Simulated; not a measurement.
**CH₃F₂SV: a spread of methods and bases**

Aim: run CH₃F₂SV under a spread of inputs, and see what each costs and gives.

Program: an electronic-structure code, Gaussian basis. Level of theory: the settings change from run to run. These are calculated values, not measurements.

## 1. The relaxed structure

An earlier PBE0-D4 in a triple-zeta def2 set relaxation fixed the geometry.

SMILES `[CH3][V]([F])([F])=[S]`, 8 atoms, charge 0, spin multiplicity 1.

Atoms are counted from 1 here; the program's logs count them from 0.

Bond lengths: C1–V2 1.987 Å, C1–H6 1.096 Å, C1–H7 1.090 Å, C1–H8 1.090 Å, V2–F3 1.717 Å, V2–F4 1.717 Å, V2–S5 1.989 Å. Angles: V2–C1–H6 103.8°, V2–C1–H7 109.9°, V2–C1–H8 109.9°, H6–C1–H7 111.2°, H6–C1–H8 111.2°, H7–C1–H8 110.7°, C1–V2–F3 105.8°, C1–V2–F4 105.8°, C1–V2–S5 103.0°, F3–V2–F4 117.0°, F3–V2–S5 111.9°, F4–V2–S5 111.9°.

## 2. LC-wPBE/pcseg-2

Set apart from the defaults: a point charge of 0.50 e beside it, the search for lower states set to light.

The input, in.yaml:

```yaml
crystal:
  periodic: [false, false, false]
  atoms:
    - {symbol: C, position_ang: [-0.888003, -0.067357, 0.514056]}
    - {symbol: V, position_ang: [0.818799, -0.028414, -0.501690]}
    - {symbol: F, position_ang: [1.839391, -1.183498, 0.255830]}
    - {symbol: F, position_ang: [0.393812, -0.319432, -2.140091]}
    - {symbol: S, position_ang: [1.464145, 1.831576, -0.220275]}
    - {symbol: H, position_ang: [-1.255724, -1.089151, 0.367526]}
    - {symbol: H, position_ang: [-0.697416, 0.135019, 1.568388]}
    - {symbol: H, position_ang: [-1.582904, 0.664156, 0.100656]}
basis:
  gaussian: {orbitals: pcseg-2, point_charges: [{charge: 0.50, position_ang: [5.008, -0.075, 0.332]}]}
hamiltonian: {xc: {name: LC-wPBE}}
scf: {lower_state_search: light}
```

Launch:

```console
$ dft run in.yaml --threads 4 --pin off --events-out ev --progress --plain --max-ram 10444MiB
```

What it wrote:

```text
Functional definition: LC-wPBE
  name "LC-wPBE"
  cite "Vydrov & Scuseria, J. Chem. Phys. 125, 234109 (2006) doi:10.1063/1.2409292"
  cite "Heyd & Scuseria, J. Chem. Phys. 120, 7274 (2004) doi:10.1063/1.1668634"
  cite "Ernzerhof & Perdew, J. Chem. Phys. 109, 3313 (1998) doi:10.1063/1.476928"
  cite "Perdew, Burke & Ernzerhof, Phys. Rev. Lett. 77, 3865 (1996) doi:10.1103/PhysRevLett.77.3865"
  parent pbe
  parameter omega = 0.4/bohr
  exchange = pbe_x_sr(omega) + exact_x_lr(omega)
  correlation = pbe_c
1323 factors; their error is unknown
340 factors; integrals over basis functions are off by at most 3.2e-5 eV
mean field evaluation 1: about -43027.4465 eV, gradient 7.8e1 eV
mean field evaluation 2: about -42877.6964 eV, gradient 3.7e2 eV
mean field evaluation 4: about -43037.3596 eV, gradient 2.3e1 eV
mean field evaluation 8: about -43038.2054 eV, gradient 2.2e-1 eV
mean field evaluation 16: about -43038.1600 eV, gradient 3.5e-3 eV
mean field -43038.15997096 eV, -1581.6232066202 hartree, gradient 4.4e-5 eV, S^2 0.000000; 0 other end points of the search recorded, 0 dependent functions left out
reference -43038.15997097 eV, -1581.6232066204 hartree; 33, 33 occupied and 189, 189 virtual orbitals, 1323 factors
Total energy: -43038.15997097 eV, -1581.6232066204 hartree
```

It took 2.3 s on 4 threads of Intel Xeon Platinum 8488C, shared host; peak memory 0.42 GiB.

## 3. SPW92/x2c-TZVPPall

Options: charge +1, multiplicity 2, restricted open-shell orbitals.

in.yaml, as its differences from that of step 2:

```diff
@@ -12,4 +12,6 @@
 basis:
-  gaussian: {orbitals: pcseg-2, point_charges: [{charge: 0.50, position_ang: [5.008, -0.075, 0.332]}]}
-hamiltonian: {xc: {name: LC-wPBE}}
-scf: {lower_state_search: light}
+  gaussian: {orbitals: x2c-TZVPPall}
+total_charge: 1
+magnetization: {spin_polarized: false, initial_magnetization: 1}
+hamiltonian: {xc: {name: SPW92}}
+output: {forces: true}
```

Same command.

What it wrote, shortened:

```text
Functional definition: SPW92
  name "SPW92"
  cite "Dirac, Proc. Camb. Phil. Soc. 26, 376 (1930) doi:10.1017/S0305004100016108"
  cite "Slater, Phys. Rev. 81, 385 (1951) doi:10.1103/PhysRev.81.385"
  cite "Perdew & Wang, Phys. Rev. B 45, 13244 (1992) doi:10.1103/PhysRevB.45.13244"
[...]
1412 factors; their error is unknown
[...]
mean field -43077.58672435 eV, -1583.0721130828 hartree, gradient 2.2e-6 eV, S^2 0.750000; 21 other end points of the search recorded, 0 dependent functions left out
[...]
reference -43077.58676289 eV, -1583.0721144990 hartree; 33, 32 occupied and 208, 209 virtual orbitals, 1412 factors
Total energy: -43077.58676289 eV, -1583.0721144990 hartree
Relativity: scalar
Atom 0 at    -0.888003    -0.067357     0.514056 Å, force     0.582049    -0.119470    -0.244415 eV/Å
Atom 1 at     0.818799    -0.028414    -0.501690 Å, force    -1.105600    -4.436064    -1.095655 eV/Å
Atom 2 at     1.839391    -1.183498     0.255830 Å, force    -0.864672     1.296174    -0.522051 eV/Å
Atom 3 at     0.393812    -0.319432    -2.140091 Å, force     0.370333     0.554064     1.562558 eV/Å
Atom 4 at     1.464145     1.831576    -0.220275 Å, force     1.006800     2.574264     0.334213 eV/Å
Atom 5 at    -1.255724    -1.089151     0.367526 Å, force     0.045827    -0.415236    -0.149357 eV/Å
Atom 6 at    -0.697416     0.135019     1.568388 Å, force     0.147775     0.099457     0.427168 eV/Å
Atom 7 at    -1.582904     0.664156     0.100656 Å, force    -0.182513     0.446812    -0.312461 eV/Å
Dipole moment:    -0.333403     0.421827     0.337824 e Å
```

Run time: 14 s. Hardware: 4 threads of Intel Xeon Platinum 8488C, shared host; peak memory 0.85 GiB.

Largest force 4.701 eV/Å.

## 4. PBE0/STO-3G

Options: a point charge of -1.00 e beside it, D4 dispersion.

in.yaml, as its differences from that of step 3:

```diff
@@ -12,6 +12,4 @@
 basis:
-  gaussian: {orbitals: x2c-TZVPPall}
-total_charge: 1
-magnetization: {spin_polarized: false, initial_magnetization: 1}
-hamiltonian: {xc: {name: SPW92}}
+  gaussian: {orbitals: STO-3G, point_charges: [{charge: -1.00, position_ang: [6.432, -0.160, -0.973]}]}
+hamiltonian: {xc: {name: PBE0}, dispersion: d4}
 output: {forces: true}
```

The command is unchanged.

What it wrote, shortened:

```text
Functional definition: PBE0
  name "PBE0"
  cite "Adamo & Barone, J. Chem. Phys. 110, 6158 (1999) doi:10.1063/1.478522"
  cite "Perdew, Burke & Ernzerhof, Phys. Rev. Lett. 77, 3865 (1996) doi:10.1103/PhysRevLett.77.3865"
  parent pbe
[...]
607 factors; integrals over basis functions are off by at most 3.8e-4 eV
[...]
mean field -42556.13448510 eV, -1563.9090967436 hartree, gradient 3.1e-5 eV, S^2 0.000000; 0 other end points of the search recorded, 0 dependent functions left out
[...]
reference -42556.13450128 eV, -1563.9090973382 hartree; 33, 33 occupied and 12, 12 virtual orbitals, 607 factors
Total energy: -42556.28445849 eV, -1563.9146081639 hartree
Atom 0 at    -0.888003    -0.067357     0.514056 Å, force     1.235805    -0.310304    -0.888723 eV/Å
Atom 1 at     0.818799    -0.028414    -0.501690 Å, force     2.599011    -0.614875    -1.412060 eV/Å
Atom 2 at     1.839391    -1.183498     0.255830 Å, force    -3.110005     3.230152    -2.456885 eV/Å
Atom 3 at     0.393812    -0.319432    -2.140091 Å, force     1.289658     0.546481     4.644049 eV/Å
Atom 4 at     1.464145     1.831576    -0.220275 Å, force    -0.824953    -2.701034    -0.532675 eV/Å
Atom 5 at    -1.255724    -1.089151     0.367526 Å, force    -0.543680     0.045419     0.346990 eV/Å
Atom 6 at    -0.697416     0.135019     1.568388 Å, force    -0.302646    -0.083287     0.145479 eV/Å
Atom 7 at    -1.582904     0.664156     0.100656 Å, force    -0.313367    -0.087010     0.166509 eV/Å
Dipole moment:     0.049324    -0.340623    -0.100598 e Å
```

Wall time 0.7 s (4 threads of Intel Xeon Platinum 8488C, shared host).

Largest force 5.113 eV/Å, dipole 1.72 D.

## 5. PBE0-DH/cc-pVTZ

Set apart from the defaults: density fitting with def2-universal-jkfit, the search for lower states set to full.

in.yaml, as its differences from that of step 4:

```diff
@@ -12,4 +12,5 @@
 basis:
-  gaussian: {orbitals: STO-3G, point_charges: [{charge: -1.00, position_ang: [6.432, -0.160, -0.973]}]}
-hamiltonian: {xc: {name: PBE0}, dispersion: d4}
+  gaussian: {orbitals: cc-pVTZ, fitting: {mean_field: def2-universal-jkfit}}
+hamiltonian: {xc: {name: PBE0-DH}}
+scf: {lower_state_search: full}
 output: {forces: true}
```

The command is unchanged.

What it wrote, shortened:

```text
Functional definition: PBE0-DH
  name "PBE0-DH"
  cite "Brémond & Adamo, J. Chem. Phys. 135, 024106 (2011) doi:10.1063/1.3604569"
  cite "Perdew, Burke & Ernzerhof, Phys. Rev. Lett. 77, 3865 (1996) doi:10.1103/PhysRevLett.77.3865"
[...]
675 factors; integrals over basis functions are off by at most 9.4e-1 eV
[...]
mean field -43025.66573232 eV, -1581.1640518189 hartree, gradient 6.3e-6 eV, S^2 0.000000; 2 other end points of the search recorded, 0 dependent functions left out
13 core orbitals not correlated: weight in the atoms' cores, before any rotation towards them, 1.000 or more for the frozen orbitals, at most 0.000 for the correlated occupied ones
reference -43025.66576096 eV, -1581.1640528717 hartree; 20, 20 occupied and 201, 201 virtual orbitals, 675 factors
second order -53.83931359 eV of doubles, -0.00000000 eV of singles
[...]
Total energy: -43032.39567516 eV, -1581.4113726568 hartree
Atom 0 at    -0.888003    -0.067357     0.514056 Å, force    -0.168283     0.011180     0.105558 eV/Å
Atom 1 at     0.818799    -0.028414    -0.501690 Å, force    -0.106910    -0.324463    -0.052500 eV/Å
Atom 2 at     1.839391    -1.183498     0.255830 Å, force     0.095357    -0.040412     0.058675 eV/Å
Atom 3 at     0.393812    -0.319432    -2.140091 Å, force    -0.010272     0.022708    -0.116399 eV/Å
Atom 4 at     1.464145     1.831576    -0.220275 Å, force     0.107940     0.304702     0.044760 eV/Å
Atom 5 at    -1.255724    -1.089151     0.367526 Å, force     0.051000     0.136254     0.018358 eV/Å
Atom 6 at    -0.697416     0.135019     1.568388 Å, force    -0.039134    -0.022302    -0.119934 eV/Å
Atom 7 at    -1.582904     0.664156     0.100656 Å, force     0.070302    -0.087666     0.061481 eV/Å
Dipole moment:    -0.305376     0.032923     0.196118 e Å
```

Wall time 15 s (4 threads of Intel Xeon Platinum 8488C, shared host); peak memory 0.66 GiB.

Largest force 0.346 eV/Å, dipole 1.75 D.

## 6. PBEsol/def2-mTZVP

Set apart from the defaults: density fitting with def2-universal-jkfit.

in.yaml, as its differences from that of step 5:

```diff
@@ -12,5 +12,3 @@
 basis:
-  gaussian: {orbitals: cc-pVTZ, fitting: {mean_field: def2-universal-jkfit}}
-hamiltonian: {xc: {name: PBE0-DH}}
-scf: {lower_state_search: full}
-output: {forces: true}
+  gaussian: {orbitals: def2-mTZVP, fitting: {mean_field: def2-universal-jkfit}}
+hamiltonian: {xc: {name: PBEsol}}
```

Same command.

What it wrote:

```text
Functional definition: PBEsol
  name "PBEsol"
  cite "Perdew et al., Phys. Rev. Lett. 100, 136406 (2008) doi:10.1103/PhysRevLett.100.136406"
  cite "Perdew, Burke & Ernzerhof, Phys. Rev. Lett. 77, 3865 (1996) doi:10.1103/PhysRevLett.77.3865"
  parent pbesol
  exchange = pbesol_x
  correlation = pbesol_c
675 factors; integrals over basis functions are off by at most 1.6e0 eV
mean field evaluation 1: about -42955.1329 eV, gradient 7.7e1 eV
mean field evaluation 2: about -42910.4334 eV, gradient 1.4e2 eV
mean field evaluation 4: about -42964.6890 eV, gradient 4.8e1 eV
mean field evaluation 8: about -42967.9850 eV, gradient 3.4e0 eV
mean field evaluation 16: about -42968.0061 eV, gradient 2.1e-4 eV
mean field -42968.00614417 eV, -1579.0451010375 hartree, gradient 6.1e-5 eV, S^2 0.000000; 0 other end points of the search recorded, 0 dependent functions left out
reference -42968.00618804 eV, -1579.0451026498 hartree; 33, 33 occupied and 88, 88 virtual orbitals, 675 factors
Total energy: -42968.00618804 eV, -1579.0451026498 hartree
```

Run time: 0.7 s. Hardware: 4 threads of Intel Xeon Platinum 8488C, shared host.

## 7. wB97X/pcseg-2

This run has multiplicity 3.

in.yaml, as its differences from that of step 6:

```diff
@@ -12,3 +12,4 @@
 basis:
-  gaussian: {orbitals: def2-mTZVP, fitting: {mean_field: def2-universal-jkfit}}
-hamiltonian: {xc: {name: PBEsol}}
+  gaussian: {orbitals: pcseg-2}
+magnetization: {spin_polarized: true, initial_magnetization: 2}
+hamiltonian: {xc: {name: wB97X}}
```

Same command.

What it wrote, shortened:

```text
Functional definition: wB97X
  name "wB97X"
  cite "Chai & Head-Gordon, J. Chem. Phys. 128, 084106 (2008) doi:10.1063/1.2834918"
  cite "Becke, J. Chem. Phys. 107, 8554 (1997) doi:10.1063/1.475007"
[...]
  # The coefficients of nought are those of the uniform gas.
[...]
      + exact_x_lr(omega)
[...]
      + integral(e_c_pw_opposite_spin*poly(b97_u_opposite, 1, cos1, cos2, cos3, cos4))
1377 factors; their error is unknown
253 factors; integrals over basis functions are off by at most 1.1e-5 eV
[...]
mean field -43046.34077632 eV, -1581.9238456722 hartree, gradient 1.0e-5 eV, S^2 2.008657; 6 other end points of the search recorded, 0 dependent functions left out
reference -43046.34074271 eV, -1581.9238444368 hartree; 34, 32 occupied and 188, 190 virtual orbitals, 1377 factors
Total energy: -43046.34074271 eV, -1581.9238444368 hartree
```

Run time: 45 s. Hardware: 4 threads of Intel Xeon Platinum 8488C, shared host; peak memory 1.4 GiB.

⟨S²⟩ 2.009.

## 8. BHLYP/def2-mTZVP

This run has a grid of angular degree 11, D4 dispersion.

in.yaml, as its differences from that of step 7:

```diff
@@ -12,4 +12,3 @@
 basis:
-  gaussian: {orbitals: pcseg-2}
-magnetization: {spin_polarized: true, initial_magnetization: 2}
-hamiltonian: {xc: {name: wB97X}}
+  gaussian: {orbitals: def2-mTZVP, final_grid: {core_spheres: 5, valence_spheres: 4, degree: 11}}
+hamiltonian: {xc: {name: BHLYP}, dispersion: d4}
```

Launched as before.

What it wrote:

```text
Functional definition: BHLYP
  name "BHLYP"
  cite "Becke, J. Chem. Phys. 98, 1372 (1993) doi:10.1063/1.464304"
  cite "Becke, Phys. Rev. A 38, 3098 (1988) doi:10.1103/PhysRevA.38.3098"
  cite "Lee, Yang & Parr, Phys. Rev. B 37, 785 (1988) doi:10.1103/PhysRevB.37.785"
  parameter a = 0.5
  exchange = (1 - a)*b88_x + a*exact_x
  correlation = lyp_c
1119 factors; integrals over basis functions are off by at most 1.1e-3 eV
mean field evaluation 1: about -43030.4116 eV, gradient 8.5e1 eV
mean field evaluation 2: about -42747.2783 eV, gradient 4.8e2 eV
mean field evaluation 4: about -43040.8493 eV, gradient 4.0e1 eV
mean field evaluation 8: about -43043.5647 eV, gradient 7.5e-1 eV
mean field evaluation 16: about -43043.6398 eV, gradient 5.6e-3 eV
mean field -43043.63982228 eV, -1581.8245874420 hartree, gradient 8.2e-5 eV, S^2 0.000000; 0 other end points of the search recorded, 0 dependent functions left out
reference -43043.63997539 eV, -1581.8245930686 hartree; 33, 33 occupied and 88, 88 virtual orbitals, 1119 factors
Total energy: -43043.87586162 eV, -1581.8332617275 hartree
```

It took 1 s on 4 threads of Intel Xeon Platinum 8488C, shared host; peak memory 0.27 GiB.

## 9. revPBE/def2-TZVP

Options: charge +1, multiplicity 2, density fitting with def2-universal-jkfit, D4 dispersion.

in.yaml, as its differences from that of step 8:

```diff
@@ -12,3 +12,6 @@
 basis:
-  gaussian: {orbitals: def2-mTZVP, final_grid: {core_spheres: 5, valence_spheres: 4, degree: 11}}
-hamiltonian: {xc: {name: BHLYP}, dispersion: d4}
+  gaussian: {orbitals: def2-TZVP, fitting: {mean_field: def2-universal-jkfit}}
+total_charge: 1
+magnetization: {spin_polarized: true, initial_magnetization: 1}
+hamiltonian: {xc: {name: revPBE}, dispersion: d4}
+output: {forces: true}
```

Same command.

What it wrote, shortened:

```text
Functional definition: revPBE
  name "revPBE"
  cite "Zhang & Yang, Phys. Rev. Lett. 80, 890 (1998) doi:10.1103/PhysRevLett.80.890"
  cite "Perdew, Burke & Ernzerhof, Phys. Rev. Lett. 77, 3865 (1996) doi:10.1103/PhysRevLett.77.3865"
[...]
675 factors; integrals over basis functions are off by at most 1.6e0 eV
[...]
mean field -43033.69021554 eV, -1581.4589461382 hartree, gradient 1.9e-6 eV, S^2 0.757451; 10 other end points of the search recorded, 0 dependent functions left out
[...]
reference -43033.69027017 eV, -1581.4589481457 hartree; 33, 32 occupied and 160, 161 virtual orbitals, 675 factors
Total energy: -43034.11122607 eV, -1581.4744179899 hartree
Atom 0 at    -0.888003    -0.067357     0.514056 Å, force     0.171815     0.009813    -0.100109 eV/Å
Atom 1 at     0.818799    -0.028414    -0.501690 Å, force    -1.344292    -4.914631    -0.961332 eV/Å
Atom 2 at     1.839391    -1.183498     0.255830 Å, force    -0.261713     0.576137    -0.077976 eV/Å
Atom 3 at     0.393812    -0.319432    -2.140091 Å, force     0.096615     0.361946     0.515906 eV/Å
Atom 4 at     1.464145     1.831576    -0.220275 Å, force     1.434032     3.923368     0.549691 eV/Å
Atom 5 at    -1.255724    -1.089151     0.367526 Å, force    -0.005985    -0.328945    -0.114977 eV/Å
Atom 6 at    -0.697416     0.135019     1.568388 Å, force     0.118706     0.088171     0.366128 eV/Å
Atom 7 at    -1.582904     0.664156     0.100656 Å, force    -0.209178     0.284140    -0.177331 eV/Å
Dipole moment:    -0.260346     0.429488     0.311964 e Å
```

Wall time 11 s (4 threads of Intel Xeon Platinum 8488C, shared host); peak memory 0.41 GiB.

Largest force 5.185 eV/Å, ⟨S²⟩ 0.757.

## 10. PBE/6-31G

This run has charge +1, multiplicity 2, coordinates scaled by 1.05, a grid of angular degree 47.

The input, in.yaml:

```yaml
crystal:
  periodic: [false, false, false]
  atoms:
    - {symbol: C, position_ang: [-0.932403, -0.070724, 0.539759]}
    - {symbol: V, position_ang: [0.859739, -0.029835, -0.526774]}
    - {symbol: F, position_ang: [1.931360, -1.242673, 0.268621]}
    - {symbol: F, position_ang: [0.413502, -0.335404, -2.247096]}
    - {symbol: S, position_ang: [1.537352, 1.923154, -0.231289]}
    - {symbol: H, position_ang: [-1.318510, -1.143608, 0.385903]}
    - {symbol: H, position_ang: [-0.732287, 0.141770, 1.646807]}
    - {symbol: H, position_ang: [-1.662049, 0.697364, 0.105689]}
basis:
  gaussian: {orbitals: 6-31G, final_grid: {core_spheres: 20, valence_spheres: 16, degree: 47}}
total_charge: 1
magnetization: {spin_polarized: true, initial_magnetization: 1}
hamiltonian: {xc: {name: PBE}}
output: {forces: true}
```

The command is unchanged.

What it wrote, shortened:

```text
Functional definition: PBE
  name "PBE"
  cite "Perdew, Burke & Ernzerhof, Phys. Rev. Lett. 77, 3865 (1996) doi:10.1103/PhysRevLett.77.3865"
  parent pbe
[...]
912 factors; integrals over basis functions are off by at most 3.5e-4 eV
[...]
mean field -43015.79214820 eV, -1580.8012042951 hartree, gradient 3.5e-6 eV, S^2 0.762743; 8 other end points of the search recorded, 0 dependent functions left out
[...]
reference -43015.79222541 eV, -1580.8012071327 hartree; 33, 32 occupied and 42, 43 virtual orbitals, 912 factors
Total energy: -43015.79222541 eV, -1580.8012071327 hartree
Atom 0 at    -0.932403    -0.070724     0.539759 Å, force     0.115651    -0.070789    -0.095341 eV/Å
Atom 1 at     0.859739    -0.029835    -0.526774 Å, force    -1.048896    -4.197458    -0.880965 eV/Å
Atom 2 at     1.931360    -1.242673     0.268621 Å, force    -1.370115     1.754973    -0.916927 eV/Å
Atom 3 at     0.413502    -0.335404    -2.247096 Å, force     0.549275     0.607699     2.264303 eV/Å
Atom 4 at     1.537352     1.923154    -0.231289 Å, force     0.641373     1.748843     0.243726 eV/Å
Atom 5 at    -1.318510    -1.143608     0.385903 Å, force     0.494599     1.074074     0.088836 eV/Å
Atom 6 at    -0.732287     0.141770     1.646807 Å, force    -0.132553    -0.194794    -1.083821 eV/Å
Atom 7 at    -1.662049     0.697364     0.105689 Å, force     0.750666    -0.722548     0.380188 eV/Å
Dipole moment:    -0.344289     0.370568     0.341363 e Å
```

It took 7.5 s on 4 threads of Intel Xeon Platinum 8488C, shared host; peak memory 0.25 GiB.

Largest force 4.415 eV/Å, ⟨S²⟩ 0.763.

## 11. The runs in one table

| level | charge | multiplicity | geometry | functions | energy (eV) | time |
| --- | --- | --- | --- | --- | --- | --- |
| LC-wPBE/pcseg-2 | 0 | 1 | relaxed, point charge | 222 | -43038.160 | 2.3 s |
| SPW92/x2c-TZVPPall | 1 | 2 | relaxed | 241 | -43077.587 | 14 s |
| PBE0/STO-3G | 0 | 1 | relaxed, point charge | 45 | -42556.284 | 0.7 s |
| PBE0-DH/cc-pVTZ | 0 | 1 | relaxed | 234 | -43032.396 | 15 s |
| PBEsol/def2-mTZVP | 0 | 1 | relaxed | 121 | -42968.006 | 0.7 s |
| wB97X/pcseg-2 | 0 | 3 | relaxed | 222 | -43046.341 | 45 s |
| BHLYP/def2-mTZVP | 0 | 1 | relaxed | 121 | -43043.876 | 1 s |
| revPBE/def2-TZVP | 1 | 2 | relaxed | 193 | -43034.111 | 11 s |
| PBE/6-31G | 1 | 2 | scaled | 75 | -43015.792 | 7.5 s |

## 12. Outcome

```
                                         quantity                value
                                             runs                    9
                                         quickest   PBE0/STO-3G, 0.7 s
                                          slowest  wB97X/pcseg-2, 45 s
spread of total energies, same state and geometry              75.9 eV
```

wB97X/pcseg-2 took 64 times as long as PBE0/STO-3G. The jobs differ in tasks and options as well as level. The totals spread over 76 eV; they can't be compared across methods or bases. At the PBE0-D4/def2-TZVP geometry and in the same state, the sound runs without point charges leave forces up to 0.35 eV/Å (PBE0-DH/cc-pVTZ).
